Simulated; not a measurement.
# ScAl: a response run at many settings

This session takes ScAl and sets out to test how the response depends on the settings, sound and unsound.

Computed with an electronic-structure code (DFT PBEsol, scalar-relativistic, plane waves, PAW, unless a step's input says otherwise).

2 further runs of the same task are left out: 2 set aside as unsound or not needed.

### 1 The structure to begin with

It takes space group Pm-3m (No. 221, cubic). The conventional cell has a = 3.348 Å, b = 3.348 Å, c = 3.348 Å, α = 90.00°, β = 90.00°, γ = 90.00°. Around Sc (site symmetry m-3m) lie 8 Al at 2.90 Å. Al (site symmetry m-3m) has 8 Sc at 2.90 Å as nearest neighbours.

Coordinates:

```
CELL_PARAMETERS angstrom
3.34789 0.00000 0.00000
0.00000 3.34789 0.00000
0.00000 0.00000 3.34789
ATOMIC_POSITIONS crystal
Sc 0.50000 0.50000 0.50000
Al 0.00000 0.00000 0.00000
```

It goes back to an entry of the Materials Project, which need not be the stable form.

This cell was relaxed beforehand with the same method: volume 18.76 Å³/atom, gap on the mesh none (metal).

### 2 The reference run: phonons at Γ

Contents of input.yaml:

```yaml
crystal:
  lattice:
    - [3.3478901146, 0.0, 0.0]
    - [0.0, 3.3478901146, 0.0]
    - [0.0, 0.0, 3.3478901146]
  atoms:
    - { symbol: Sc, position: [0.5, 0.5, 0.5] }
    - { symbol: Al, position: [0.0, 0.0, 0.0] }
basis:
  ecutwfc: 420
kpoints:
  mp_grid: { grid: [12, 12, 12] }
hamiltonian:
  xc: pbesol
scf:
  occupations: { method: fermi_dirac, width: 0.15 }
output:
  eigenvalues: true
phonons:
  method: dfpt
```

The run is started by

```console
$ dft run input.yaml --threads 1 --pin off --max-ram 3072MiB --backend cpu --events-out ev --progress --plain --runs-dir out
```

Standard output, shortened:

```text
Warning: RAYON_NUM_THREADS=1 ignored (pool sized by the plan → 1); use --threads N
[...]
Pseudopotentials: kind: paw
Pseudopotential: Sc, paw, valence charge 11, recommended cutoff 420 eV (normal), Sc.paw
Pseudopotential: Al, paw, valence charge 3, recommended cutoff 420 eV (normal), Al.paw
Functional definition: PBEsol
[...]
Crystal: 2 atoms, lattice volume = 37.524 Å³
Basis set: ecut = 420 eV, 739 PW (Γ), exchange–correlation on 48×48×48 points (8 copies of the dense FFT grid, shifted against one another)
Bands: 11, of which v1, the nominal top of the filled ones, is band 7 counted from 1 (6 counted from 0)
Symmetry: 48 space group operations
k-points: 196 of 1728 (irreducible under 8 space group operations, time reversal used)
[...]
SCF iter   1: F=—  HF=-2636.885515 eV  |F-HF|=—  |Δ(HF+E_count)|=         —  Δρ=2.62e-3  dr2=4.11e-3  ethr=1.77e-3  ⟨swp⟩=5.0  Hψ=11377  notcnv=0
[...]
SCF iter   8: F=-2636.883807 eV  HF=-2636.883807 eV  |F-HF|=1.82e-12  |Δ(HF+E_count)|=  1.21e-10  Δρ=7.69e-8  dr2=2.88e-12  ethr=1.00e-12  ⟨swp⟩=3.2  Hψ=9104  notcnv=0
the search or the solves at the SCF's close seem to have found levels that the self-consistency loop had missed (the run counts 2). By its estimate they hold under 1e-12 electrons; where the run keeps them, the occupations were computed again with them
[...]
SCF converged after 8 iterations
Free energy (F): -2636.883807 eV
[...]
E sigma→0 (E₀):  -2636.845983 eV
Entropy (-TS):   -0.075647 eV (-37.824 meV/atom)
Fermi energy:    9.742967 eV
[...]
--- Band table (eV; the first three rows and the last of 196) ---
  k-point 0: bands = ["-39.3941", "-18.0707", "-18.0707", "-18.0707", "1.2355", "9.0640", "9.0640", "12.5442", "12.5442", "12.5442", "13.5713"]
[...]
--- Phonons (Γ-DFPT): 2 representative perturbations + reference, on 196 of 1728 k-points (Σ response iterations 6) ---
  k mesh reduced under 8 symmetry operations, with k and −k counted as one. Each operation leaves every solved perturbation unchanged. A smaller set is not used because it would not reduce the number of displacements times k-points to solve
  ASR residual: 1.283e-3 → 0.000e0 eV/Å²; symmetrization residual: 1.520e-6 eV/Å²
  ASR residual per site (eV/Å²): 1.28e-3 2.07e-5
  Γ frequencies (cm⁻¹): 0.00 0.00 0.00 289.25 289.25 289.25
  non-analytic LO–TO correction: not included (Born effective charges unavailable; polar crystals: no LO–TO splitting at Γ)
```

It took 10 s on 1 thread of Intel Xeon 6975P-C (Granite Rapids), shared host; peak memory 0.6 GiB.

Optical levels at the zone centre, without the three acoustic modes (i: imaginary):

```
cm⁻¹   THz  modes
 289  8.67      3
```

### 3 The same with occupations gaussian, width 0.005 eV

Edit input.yaml of step 2 so:

```diff
@@ -15,3 +15,3 @@
 scf:
-  occupations: { method: fermi_dirac, width: 0.15 }
+  occupations: { method: gaussian, width: 0.005 }
 output:
```

The run is started by

```console
$ dft run input.yaml --threads 1 --pin off --max-ram 3072MiB --backend cpu --events-out ev --progress --plain --runs-dir out
```

Standard output, shortened:

```text
Warning: RAYON_NUM_THREADS=1 ignored (pool sized by the plan → 1); use --threads N
[...]
[... 4 set-up lines as earlier in the session ...]
[...]
Crystal: 2 atoms, lattice volume = 37.524 Å³
Basis set: ecut = 420 eV, 739 PW (Γ), exchange–correlation on 48×48×48 points (8 copies of the dense FFT grid, shifted against one another)
Bands: 11, of which v1, the nominal top of the filled ones, is band 7 counted from 1 (6 counted from 0)
[... 1 set-up line as earlier in the session ...]
k-points: 196 of 1728 (irreducible under 8 space group operations, time reversal used)
[...]
SCF iter   1: F=—  HF=-2636.851990 eV  |F-HF|=—  |Δ(HF+E_count)|=         —  Δρ=2.52e-3  dr2=3.22e-3  ethr=1.77e-3  ⟨swp⟩=5.3  Hψ=11580  notcnv=0
[...]
SCF converged after 7 iterations
Free energy (F): -2636.850528 eV
[...]
E sigma→0 (E₀):  -2636.850508 eV
Entropy (-TS):   -0.000039 eV (-0.020 meV/atom)
Fermi energy:    9.720633 eV
[...]
--- Band table (eV; the first three rows and the last of 196) ---
  k-point 0: bands = ["-39.4072", "-18.0831", "-18.0831", "-18.0831", "1.2369", "9.0593", "9.0593", "12.5348", "12.5348", "12.5348", "13.5728"]
[...]
--- Phonons (Γ-DFPT): 2 representative perturbations + reference, on 196 of 1728 k-points (Σ response iterations 6) ---
  k mesh reduced under 8 symmetry operations, with k and −k counted as one. Each operation leaves every solved perturbation unchanged. A smaller set is not used because it would not reduce the number of displacements times k-points to solve
  ASR residual: 4.094e-5 → 0.000e0 eV/Å²; symmetrization residual: 2.460e-6 eV/Å²
  ASR residual per site (eV/Å²): 4.09e-5 2.86e-5
  Γ frequencies (cm⁻¹): 0.00 0.00 0.00 288.96 288.96 288.96
  non-analytic LO–TO correction: not included (Born effective charges unavailable; polar crystals: no LO–TO splitting at Γ)
```

Wall time 9.2 s (1 thread of Intel Xeon 6975P-C (Granite Rapids), shared host); peak memory 0.59 GiB.

### 4 Trial: k mesh 5×5×5

Edit input.yaml of step 3 so:

```diff
@@ -11,3 +11,3 @@
 kpoints:
-  mp_grid: { grid: [12, 12, 12] }
+  mp_grid: { grid: [5, 5, 5] }
 hamiltonian:
@@ -15,3 +15,3 @@
 scf:
-  occupations: { method: gaussian, width: 0.005 }
+  occupations: { method: fermi_dirac, width: 0.15 }
 output:
```

The run is started by

```console
$ dft run input.yaml --threads 1 --pin off --max-ram 3072MiB --backend cpu --events-out ev --progress --plain --runs-dir out
```

Standard output, shortened:

```text
[...]
SCF converged after 7 iterations
Free energy (F): -2636.858885 eV
[...]
E sigma→0 (E₀):  -2636.820913 eV
Entropy (-TS):   -0.075944 eV (-37.972 meV/atom)
Fermi energy:    9.716800 eV
[...]
--- Band table (eV; the first three rows and the last of 18) ---
  k-point 0: bands = ["-39.3936", "-18.0708", "-18.0708", "-18.0708", "1.2385", "9.0637", "9.0637", "12.5432", "12.5432", "12.5432", "13.5750"]
[...]
--- Phonons (Γ-DFPT): 2 representative perturbations + reference, on 18 of 125 k-points (Σ response iterations 6) ---
  k mesh reduced under 8 symmetry operations, with k and −k counted as one. Each operation leaves every solved perturbation unchanged. A smaller set is not used because it would not reduce the number of displacements times k-points to solve
  ASR residual: 1.671e-3 → 0.000e0 eV/Å²; symmetrization residual: 1.339e-6 eV/Å²
  ASR residual per site (eV/Å²): 1.67e-3 4.84e-5
  Γ frequencies (cm⁻¹): 0.00 0.00 0.00 287.99 287.99 287.99
  non-analytic LO–TO correction: not included (Born effective charges unavailable; polar crystals: no LO–TO splitting at Γ)
```

Run time: 1.6 s. Hardware: 1 thread of Intel Xeon 6975P-C (Granite Rapids), shared host; peak memory 0.38 GiB.

### 5 Trial: XC grid level 3

Edit input.yaml of step 4 so:

```diff
@@ -10,4 +10,5 @@
   ecutwfc: 420
+  xc_grid: 3
 kpoints:
-  mp_grid: { grid: [5, 5, 5] }
+  mp_grid: { grid: [12, 12, 12] }
 hamiltonian:
```

The run is started by

```console
$ dft run input.yaml --threads 1 --pin off --max-ram 3072MiB --backend cpu --events-out ev --progress --plain --runs-dir out
```

Standard output, shortened:

```text
Warning: RAYON_NUM_THREADS=1 ignored (pool sized by the plan → 1); use --threads N
[...]
[... 4 set-up lines as earlier in the session ...]
[...]
Crystal: 2 atoms, lattice volume = 37.524 Å³
Basis set: ecut = 420 eV, 739 PW (Γ), exchange–correlation on 72×72×72 points (27 copies of the dense FFT grid, shifted against one another)
Bands: 11, of which v1, the nominal top of the filled ones, is band 7 counted from 1 (6 counted from 0)
[... 1 set-up line as earlier in the session ...]
k-points: 196 of 1728 (irreducible under 8 space group operations, time reversal used)
[...]
SCF iter   1: F=—  HF=-2636.885515 eV  |F-HF|=—  |Δ(HF+E_count)|=         —  Δρ=2.62e-3  dr2=4.11e-3  ethr=1.77e-3  ⟨swp⟩=5.0  Hψ=11377  notcnv=0
[...]
SCF converged after 8 iterations
Free energy (F): -2636.883806 eV
[...]
E sigma→0 (E₀):  -2636.845982 eV
Entropy (-TS):   -0.075647 eV (-37.824 meV/atom)
Fermi energy:    9.742967 eV
[...]
--- Band table (eV; the first three rows and the last of 196) ---
  k-point 0: bands = ["-39.3941", "-18.0707", "-18.0707", "-18.0707", "1.2355", "9.0640", "9.0640", "12.5442", "12.5442", "12.5442", "13.5713"]
[...]
--- Phonons (Γ-DFPT): 2 representative perturbations + reference, on 196 of 1728 k-points (Σ response iterations 6) ---
  k mesh reduced under 8 symmetry operations, with k and −k counted as one. Each operation leaves every solved perturbation unchanged. A smaller set is not used because it would not reduce the number of displacements times k-points to solve
  ASR residual: 1.283e-3 → 0.000e0 eV/Å²; symmetrization residual: 1.572e-6 eV/Å²
  ASR residual per site (eV/Å²): 1.28e-3 7.39e-6
  Γ frequencies (cm⁻¹): 0.00 0.00 0.00 289.25 289.25 289.25
  non-analytic LO–TO correction: not included (Born effective charges unavailable; polar crystals: no LO–TO splitting at Γ)
```

Run time: 11 s. Hardware: 1 thread of Intel Xeon 6975P-C (Granite Rapids), shared host; peak memory 0.62 GiB.

### 6 The same with Raman tensors under finite displacements

Edit input.yaml of step 5 so:

```diff
@@ -10,3 +10,2 @@
   ecutwfc: 420
-  xc_grid: 3
 kpoints:
@@ -17,2 +16,3 @@
   occupations: { method: fermi_dirac, width: 0.15 }
+  max_iter: 100
 output:
@@ -20,2 +20,6 @@
 phonons:
-  method: dfpt
+  method: fd
+  amplitude: 0.01
+  supercell: [1, 1, 1]
+  dielectric: false
+  raman: true
```

The run is started by

```console
$ dft run input.yaml --threads 1 --pin off --max-ram 3072MiB --backend cpu --events-out ev --progress --plain --runs-dir out
```

Standard output:

```text
Error: invalid value for `phonons.raman`: set with method: fd — Raman tensors are formed of the response to a field inside a basis, which finite displacements do not solve; remove raman or use method: dfpt
```

It took 0.02 s on 1 thread of Intel Xeon 6975P-C (Granite Rapids), shared host; peak memory 0.037 GiB.

The program refused the input.

### 7 The same with cutoff 200 eV

Edit input.yaml of step 6 so:

```diff
@@ -9,3 +9,3 @@
 basis:
-  ecutwfc: 420
+  ecutwfc: 200
 kpoints:
@@ -16,3 +16,2 @@
   occupations: { method: fermi_dirac, width: 0.15 }
-  max_iter: 100
 output:
@@ -20,6 +19,2 @@
 phonons:
-  method: fd
-  amplitude: 0.01
-  supercell: [1, 1, 1]
-  dielectric: false
-  raman: true
+  method: dfpt
```

The run is started by

```console
$ dft run input.yaml --threads 1 --pin off --max-ram 3072MiB --backend cpu --events-out ev --progress --plain --runs-dir out
```

Standard output, shortened:

```text
[...]
SCF converged after 8 iterations
Free energy (F): -2634.144772 eV
[...]
E sigma→0 (E₀):  -2634.106798 eV
Entropy (-TS):   -0.075950 eV (-37.975 meV/atom)
Fermi energy:    9.851260 eV
[...]
--- Band table (eV; the first three rows and the last of 196) ---
  k-point 0: bands = ["-40.1610", "-18.5077", "-18.5077", "-18.5077", "1.2317", "9.1237", "9.1237", "12.4395", "12.4395", "12.4395", "13.7964"]
[...]
--- Phonons (Γ-DFPT): 2 representative perturbations + reference, on 196 of 1728 k-points (Σ response iterations 6) ---
  k mesh reduced under 8 symmetry operations, with k and −k counted as one. Each operation leaves every solved perturbation unchanged. A smaller set is not used because it would not reduce the number of displacements times k-points to solve
  ASR residual: 1.482e-3 → 0.000e0 eV/Å²; symmetrization residual: 2.637e-6 eV/Å²
  ASR residual per site (eV/Å²): 1.48e-3 2.03e-4
  Γ frequencies (cm⁻¹): 0.00 0.00 0.00 275.37 275.37 275.37
  non-analytic LO–TO correction: not included (Born effective charges unavailable; polar crystals: no LO–TO splitting at Γ)
```

It took 4.4 s on 1 thread of Intel Xeon 6975P-C (Granite Rapids), shared host; peak memory 0.44 GiB.

(Part 1 of 2 ends here.)
